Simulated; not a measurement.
Molecular dynamics of Cs3CeCl6

Input file:

```yaml
crystal:
  lattice:
    - [12.102533, 0.0, 0.0]
    - [0.0, 12.102533, 0.0]
    - [0.0, 0.0, 12.102533]
  atoms:
    - { symbol: Cs, position: [0.75, 0.75, 0.75] }
    - { symbol: Cs, position: [0.25, 0.25, 0.25] }
    - { symbol: Cs, position: [0.5, 0.5, 0.5] }
    - { symbol: Ce, position: [0.0, 0.0, 0.0] }
    - { symbol: Cl, position: [0.228702, 0.5, 0.5] }
    - { symbol: Cl, position: [0.5, 0.5, 0.228702] }
    - { symbol: Cl, position: [0.771298, 0.5, 0.5] }
    - { symbol: Cl, position: [0.5, 0.228702, 0.5] }
    - { symbol: Cl, position: [0.5, 0.771298, 0.5] }
    - { symbol: Cl, position: [0.5, 0.5, 0.771298] }
    - { symbol: Cs, position: [0.25, 0.25, 0.75] }
    - { symbol: Cs, position: [0.75, 0.75, 0.25] }
    - { symbol: Cs, position: [0.0, 0.0, 0.5] }
    - { symbol: Ce, position: [0.5, 0.5, 0.0] }
    - { symbol: Cl, position: [0.728702, 0.0, 0.5] }
    - { symbol: Cl, position: [0.0, 0.0, 0.228702] }
    - { symbol: Cl, position: [0.271298, 0.0, 0.5] }
    - { symbol: Cl, position: [0.0, 0.728702, 0.5] }
    - { symbol: Cl, position: [0.0, 0.271298, 0.5] }
    - { symbol: Cl, position: [0.0, 0.0, 0.771298] }
    - { symbol: Cs, position: [0.25, 0.75, 0.25] }
    - { symbol: Cs, position: [0.75, 0.25, 0.75] }
    - { symbol: Cs, position: [0.0, 0.5, 0.0] }
    - { symbol: Ce, position: [0.5, 0.0, 0.5] }
    - { symbol: Cl, position: [0.728702, 0.5, 0.0] }
    - { symbol: Cl, position: [0.0, 0.5, 0.728702] }
    - { symbol: Cl, position: [0.271298, 0.5, 0.0] }
    - { symbol: Cl, position: [0.0, 0.228702, 0.0] }
    - { symbol: Cl, position: [0.0, 0.771298, 0.0] }
    - { symbol: Cl, position: [0.0, 0.5, 0.271298] }
    - { symbol: Cs, position: [0.75, 0.25, 0.25] }
    - { symbol: Cs, position: [0.25, 0.75, 0.75] }
    - { symbol: Cs, position: [0.5, 0.0, 0.0] }
    - { symbol: Ce, position: [0.0, 0.5, 0.5] }
    - { symbol: Cl, position: [0.228702, 0.0, 0.0] }
    - { symbol: Cl, position: [0.5, 0.0, 0.728702] }
    - { symbol: Cl, position: [0.771298, 0.0, 0.0] }
    - { symbol: Cl, position: [0.5, 0.728702, 0.0] }
    - { symbol: Cl, position: [0.5, 0.271298, 0.0] }
    - { symbol: Cl, position: [0.5, 0.0, 0.271298] }
basis:
  ecutwfc: 420.0
kpoints:
  mp_grid: { grid: [1, 1, 1] }
hamiltonian:
  xc: pbe
scf:
  occupations: { method: fermi_dirac, width: 0.05 }
  lower_state_search: "off"
md:
  timestep: 2
  n_steps: 100
  ensemble: nve
  temperature: 2400.0
  initial_velocities: maxwell_boltzmann
  seed: 230126
```

Run as:

```bash
$ dft run input.yaml --threads 4 --pin off --max-ram 10240MiB --backend cpu --events-out ev --progress --plain --runs-dir out
```

It starts from an unrelaxed structure (largest force component 0.14 eV/Å).

Output, in part (one step line in 2):

```
md step     0: t =     0.00 fs  T =  2400.0 K  F+E_penalty+E_count = -120341.87266762 eV  E_kin = 12.098736 eV  conserved = -120329.77393172 eV  (21 SCF iters)
md step     2: t =     4.00 fs  T =  2390.2 K  F+E_penalty+E_count = -120341.82358524 eV  E_kin = 12.049558 eV  conserved = -120329.77402750 eV  (23 SCF iters)
md step     4: t =     8.00 fs  T =  2352.0 K  F+E_penalty+E_count = -120341.63052359 eV  E_kin = 11.856607 eV  conserved = -120329.77391703 eV  (23 SCF iters)
md step     6: t =    12.00 fs  T =  2287.2 K  F+E_penalty+E_count = -120341.30372480 eV  E_kin = 11.530180 eV  conserved = -120329.77354493 eV  (7 SCF iters)
md step     8: t =    16.00 fs  T =  2201.4 K  F+E_penalty+E_count = -120340.87034618 eV  E_kin = 11.097453 eV  conserved = -120329.77289274 eV  (11 SCF iters)
md step    10: t =    20.00 fs  T =  2103.3 K  F+E_penalty+E_count = -120340.37504973 eV  E_kin = 10.603015 eV  conserved = -120329.77203449 eV  (24 SCF iters)
md step    12: t =    24.00 fs  T =  2004.3 K  F+E_penalty+E_count = -120339.87492008 eV  E_kin = 10.103759 eV  conserved = -120329.77116066 eV  (8 SCF iters)
md step    14: t =    28.00 fs  T =  1915.7 K  F+E_penalty+E_count = -120339.42759979 eV  E_kin = 9.657079 eV  conserved = -120329.77052108 eV  (5 SCF iters)
md step    16: t =    32.00 fs  T =  1846.0 K  F+E_penalty+E_count = -120339.07612032 eV  E_kin = 9.305816 eV  conserved = -120329.77030467 eV  (12 SCF iters)
md step    18: t =    36.00 fs  T =  1798.7 K  F+E_penalty+E_count = -120338.83790688 eV  E_kin = 9.067391 eV  conserved = -120329.77051555 eV  (8 SCF iters)
md step    20: t =    40.00 fs  T =  1772.1 K  F+E_penalty+E_count = -120338.70419577 eV  E_kin = 8.933216 eV  conserved = -120329.77097942 eV  (20 SCF iters)
md step    22: t =    44.00 fs  T =  1761.1 K  F+E_penalty+E_count = -120338.64923426 eV  E_kin = 8.877744 eV  conserved = -120329.77149072 eV  (10 SCF iters)
md step    24: t =    48.00 fs  T =  1759.5 K  F+E_penalty+E_count = -120338.64206162 eV  E_kin = 8.870119 eV  conserved = -120329.77194276 eV  (10 SCF iters)
md step    26: t =    52.00 fs  T =  1761.8 K  F+E_penalty+E_count = -120338.65364180 eV  E_kin = 8.881320 eV  conserved = -120329.77232179 eV  (8 SCF iters)
md step    28: t =    56.00 fs  T =  1762.6 K  F+E_penalty+E_count = -120338.65813377 eV  E_kin = 8.885479 eV  conserved = -120329.77265453 eV  (10 SCF iters)
md step    30: t =    60.00 fs  T =  1757.5 K  F+E_penalty+E_count = -120338.63247483 eV  E_kin = 8.859560 eV  conserved = -120329.77291521 eV  (22 SCF iters)
md step    32: t =    64.00 fs  T =  1742.7 K  F+E_penalty+E_count = -120338.55823246 eV  E_kin = 8.785192 eV  conserved = -120329.77303997 eV  (8 SCF iters)
md step    34: t =    68.00 fs  T =  1716.4 K  F+E_penalty+E_count = -120338.42567353 eV  E_kin = 8.652712 eV  conserved = -120329.77296201 eV  (12 SCF iters)
md step    36: t =    72.00 fs  T =  1679.1 K  F+E_penalty+E_count = -120338.23721037 eV  E_kin = 8.464528 eV  conserved = -120329.77268227 eV  (7 SCF iters)
md step    38: t =    76.00 fs  T =  1633.7 K  F+E_penalty+E_count = -120338.00784179 eV  E_kin = 8.235592 eV  conserved = -120329.77224964 eV  (8 SCF iters)
md step    40: t =    80.00 fs  T =  1585.0 K  F+E_penalty+E_count = -120337.76217167 eV  E_kin = 7.990417 eV  conserved = -120329.77175428 eV  (22 SCF iters)
md step    42: t =    84.00 fs  T =  1538.9 K  F+E_penalty+E_count = -120337.52898426 eV  E_kin = 7.757683 eV  conserved = -120329.77130141 eV  (9 SCF iters)
md step    44: t =    88.00 fs  T =  1500.4 K  F+E_penalty+E_count = -120337.33489734 eV  E_kin = 7.563916 eV  conserved = -120329.77098118 eV  (7 SCF iters)
md step    46: t =    92.00 fs  T =  1473.5 K  F+E_penalty+E_count = -120337.19885808 eV  E_kin = 7.428017 eV  conserved = -120329.77084102 eV  (7 SCF iters)
md step    48: t =    96.00 fs  T =  1459.6 K  F+E_penalty+E_count = -120337.12914056 eV  E_kin = 7.358265 eV  conserved = -120329.77087600 eV  (10 SCF iters)
md step    50: t =   100.00 fs  T =  1458.5 K  F+E_penalty+E_count = -120337.12364564 eV  E_kin = 7.352614 eV  conserved = -120329.77103189 eV  (25 SCF iters)
md step    52: t =   104.00 fs  T =  1468.3 K  F+E_penalty+E_count = -120337.17293526 eV  E_kin = 7.401698 eV  conserved = -120329.77123696 eV  (9 SCF iters)
md step    54: t =   108.00 fs  T =  1486.4 K  F+E_penalty+E_count = -120337.26439904 eV  E_kin = 7.492969 eV  conserved = -120329.77142992 eV  (7 SCF iters)
md step    56: t =   112.00 fs  T =  1510.4 K  F+E_penalty+E_count = -120337.38582638 eV  E_kin = 7.614244 eV  conserved = -120329.77158191 eV  (11 SCF iters)
md step    58: t =   116.00 fs  T =  1538.5 K  F+E_penalty+E_count = -120337.52725664 eV  E_kin = 7.755562 eV  conserved = -120329.77169497 eV  (7 SCF iters)
md step    60: t =   120.00 fs  T =  1568.9 K  F+E_penalty+E_count = -120337.68083169 eV  E_kin = 7.909032 eV  conserved = -120329.77180014 eV  (23 SCF iters)
md step    62: t =   124.00 fs  T =  1600.3 K  F+E_penalty+E_count = -120337.83921139 eV  E_kin = 8.067279 eV  conserved = -120329.77193229 eV  (7 SCF iters)
md step    64: t =   128.00 fs  T =  1630.9 K  F+E_penalty+E_count = -120337.99370106 eV  E_kin = 8.221596 eV  conserved = -120329.77210547 eV  (10 SCF iters)
md step    66: t =   132.00 fs  T =  1658.5 K  F+E_penalty+E_count = -120338.13327319 eV  E_kin = 8.360959 eV  conserved = -120329.77231380 eV  (8 SCF iters)
md step    68: t =   136.00 fs  T =  1680.7 K  F+E_penalty+E_count = -120338.24503361 eV  E_kin = 8.472503 eV  conserved = -120329.77253063 eV  (9 SCF iters)
md step    70: t =   140.00 fs  T =  1694.7 K  F+E_penalty+E_count = -120338.31581283 eV  E_kin = 8.543088 eV  conserved = -120329.77272493 eV  (22 SCF iters)
md step    72: t =   144.00 fs  T =  1698.3 K  F+E_penalty+E_count = -120338.33412656 eV  E_kin = 8.561257 eV  conserved = -120329.77286995 eV  (7 SCF iters)
md step    74: t =   148.00 fs  T =  1689.9 K  F+E_penalty+E_count = -120338.29191764 eV  E_kin = 8.518980 eV  conserved = -120329.77293723 eV  (6 SCF iters)
md step    76: t =   152.00 fs  T =  1668.9 K  F+E_penalty+E_count = -120338.18588084 eV  E_kin = 8.412961 eV  conserved = -120329.77292014 eV  (9 SCF iters)
md step    78: t =   156.00 fs  T =  1635.7 K  F+E_penalty+E_count = -120338.01835891 eV  E_kin = 8.245549 eV  conserved = -120329.77281012 eV  (11 SCF iters)
md step    80: t =   160.00 fs  T =  1591.9 K  F+E_penalty+E_count = -120337.79776735 eV  E_kin = 8.025162 eV  conserved = -120329.77260531 eV  (21 SCF iters)
md step    82: t =   164.00 fs  T =  1540.5 K  F+E_penalty+E_count = -120337.53840564 eV  E_kin = 7.766082 eV  conserved = -120329.77232315 eV  (8 SCF iters)
md step    84: t =   168.00 fs  T =  1485.3 K  F+E_penalty+E_count = -120337.25938163 eV  E_kin = 7.487386 eV  conserved = -120329.77199519 eV  (9 SCF iters)
md step    86: t =   172.00 fs  T =  1430.4 K  F+E_penalty+E_count = -120336.98227951 eV  E_kin = 7.210601 eV  conserved = -120329.77167871 eV  (8 SCF iters)
md step    88: t =   176.00 fs  T =  1379.9 K  F+E_penalty+E_count = -120336.72746348 eV  E_kin = 6.956019 eV  conserved = -120329.77144497 eV  (11 SCF iters)
md step    90: t =   180.00 fs  T =  1336.7 K  F+E_penalty+E_count = -120336.50974717 eV  E_kin = 6.738390 eV  conserved = -120329.77135678 eV  (25 SCF iters)
md step    92: t =   184.00 fs  T =  1302.0 K  F+E_penalty+E_count = -120336.33504225 eV  E_kin = 6.563617 eV  conserved = -120329.77142522 eV  (7 SCF iters)
md step    94: t =   188.00 fs  T =  1275.1 K  F+E_penalty+E_count = -120336.19954687 eV  E_kin = 6.427935 eV  conserved = -120329.77161173 eV  (8 SCF iters)
md step    96: t =   192.00 fs  T =  1253.7 K  F+E_penalty+E_count = -120336.09185647 eV  E_kin = 6.320005 eV  conserved = -120329.77185175 eV  (10 SCF iters)
md step    98: t =   196.00 fs  T =  1234.8 K  F+E_penalty+E_count = -120335.99699894 eV  E_kin = 6.224926 eV  conserved = -120329.77207295 eV  (7 SCF iters)
md step   100: t =   200.00 fs  T =  1215.7 K  F+E_penalty+E_count = -120335.90081208 eV  E_kin = 6.128590 eV  conserved = -120329.77222245 eV  (25 SCF iters)
```

All steps were run. The conserved energy stayed within 0.091 meV per atom of its start (net change 0.043 meV per atom), so the integration is sound. A run of 0.2 ps of so small a system gives no equilibrium averages. Limits of this set-up: magnetic elements without spin.

Mean squared displacements from the first frame to the last, about the centre of mass: Cs 1.08 Å², Ce 0.56 Å², Cl 2.07 Å².

Last frame:

```xyz
40
Lattice="12.1025 0.0000 0.0000 0.0000 12.1025 0.0000 0.0000 0.0000 12.1025" Properties=species:S:1:pos:R:3
Cs 9.047 8.821 8.810
Cs 2.831 2.562 4.430
Cs 5.413 6.336 5.364
Ce 0.325 0.088 -0.338
Cl 1.903 5.165 6.873
Cl 5.160 4.357 1.099
Cl 8.726 5.447 6.910
Cl 6.193 3.000 4.941
Cl 5.788 9.300 4.929
Cl 6.116 8.115 9.225
Cs 2.613 3.489 9.666
Cs 10.170 10.412 3.080
Cs 0.524 -1.011 6.035
Ce 6.140 6.426 -0.519
Cl 8.726 -0.754 6.602
Cl 0.868 0.385 2.510
Cl 3.633 -0.631 6.892
Cl -1.813 8.128 6.043
Cl 0.044 2.443 6.353
Cl -0.396 -1.727 9.640
Cs 3.441 9.515 2.755
Cs 9.390 2.611 8.420
Cs -0.485 5.824 1.174
Ce 6.008 -0.144 5.813
Cl 8.938 5.934 -0.565
Cl -0.275 6.784 9.095
Cl 3.752 7.002 0.287
Cl -0.561 2.398 -1.076
Cl 1.268 9.373 0.711
Cl 0.209 6.061 4.221
Cs 8.899 3.508 3.747
Cs 3.085 9.084 9.117
Cs 6.360 -0.281 -0.941
Ce -0.802 5.511 6.825
Cl 3.216 0.589 -0.654
Cl 6.484 1.376 8.131
Cl 9.922 -0.514 0.206
Cl 6.660 8.791 0.813
Cl 6.091 4.527 -2.522
Cl 4.969 0.812 3.138
```

Run time: 19 min on 4 threads of Arm Neoverse V1, with other jobs on the host, peak memory 1.7 GiB.
